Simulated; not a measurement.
Runs of the program on ZrCu2P2. Symmetry: P-3m1, No. 164, trigonal system. Conventional cell: a = 3.797 Å, b = 3.797 Å, c = 6.153 Å, α = 90.00°, β = 90.00°, γ = 120.00°. Zr (site symmetry -3m) has 6 P at 2.69 Å as nearest neighbours. Cu (site symmetry 3m) is surrounded by 4 P at 2.29 to 2.38 Å. P (site symmetry 3m) is surrounded by 4 Cu at 2.29 to 2.38 Å. The cell comes from a database or a generator and needn't be the stable form of this composition.

```tsv
task	level	U	cell	cutoff (eV)	points for each segment of the path	hubbard projectors	double counting	gap on the mesh (eV)	pressure (GPa)	relaxed volume (Å³/atom)	largest force (eV/Å)
band structure	LDA	-	as given	420	14	-	-	none	-6.8	-	0.11
relaxation of cell and atoms	LDA+U	Cu d U = 8 eV, Zr d U = 8 eV	relaxed	420	-	ortho-atomic (the default)	fll (the default)	0.69	0.0	16.00	-
band structure	r2SCAN	-	as given	500	14	-	-	none	(c)	-	-
relaxation of cell and atoms	LDA+U	Cu d U = 5 eV, Zr d U = 5 eV	relaxed	420	-	ortho-atomic (the default)	fll (the default)	none	0.0	15.31	-
relaxation of cell and atoms	LDA+U	Cu d U = 2 eV, Zr d U = 2 eV	relaxed	420	-	ortho-atomic (the default)	fll (the default)	none	0.0	(a)	-
relaxation of cell and atoms	LDA+U	Cu d U = 4 eV, Zr d U = 4 eV	relaxed	420	-	ortho-atomic (the default)	fll (the default)	none	0.0	15.12	0.01
relaxation of cell and atoms	LDA	-	relaxed	420	-	-	-	none	0.0	14.64	0.01
relaxation of cell and atoms	LDA+U	Cu d U = 6 eV, Zr d U = 6 eV	relaxed	420	-	ortho-atomic (the default)	fll (the default)	none	0.0	15.52	-
relaxation of cell and atoms	LDA+U	Cu d U = 1 eV, Zr d U = 1 eV	relaxed	420	-	ortho-atomic (the default)	fll (the default)	none	0.0	14.73	-
relaxation of cell and atoms	LDA+U	Cu d U = 3 eV, Zr d U = 3 eV	relaxed	420	-	ortho-atomic (the default)	fll (the default)	none	0.0	14.97	0.01
band structure	PBEsol	-	as given	420	14	-	-	none	(b)	-	0.07
```

Alike in all rows: potentials or basis built-in PAW; no spin polarisation; k mesh 8 × 8 × 5; smearing fermi-dirac 0.05 eV.

**Question.** Fill in the values left out.

**Answer.** (a) 14.85; (b) -3.3; (c) 0.4.

Caveats: the PAW data sets come from PBE, with cores solved anew for the run's functional, which leaves a small shift of forces and pressure; the plane-wave basis is chosen anew once the cell has moved, so the energies of steps on either side of that aren't comparable (some runs); the U is typed as a test and isn't derived for this compound (some runs); U without spin polarisation on a metal has little footing (some runs); odd divisions of the mesh miss points on the zone boundary, where band edges often lie, so the gap on the mesh can be too wide (some runs).

A k mesh can miss the band edges, and the runs leave out spin-orbit coupling on Zr.

A gap of «none» marks a metal or a gap under the smearing width.

Not every run made on this cell is shown here.

Wall time of the runs with 5 atoms in the input: PBEsol band structure, 9.4 s; LDA band structure, 14 s; r2SCAN band structure, 19 s; LDA cell relaxation, 23 s; LDA+U cell relaxation (7 runs), 30 to 40 s each. They ran on 2 threads of Arm Neoverse V1 or Intel Xeon Platinum 8259CL (Skylake/Cascade Lake). Launch command: `dft run input.yaml --threads 2 --pin off --max-ram 5632MiB --backend cpu --events-out ev --progress --plain --runs-dir out`. The times give a sense of scale, and aren't a controlled comparison. The hosts were shared, so the times are rough. The program was a development build.
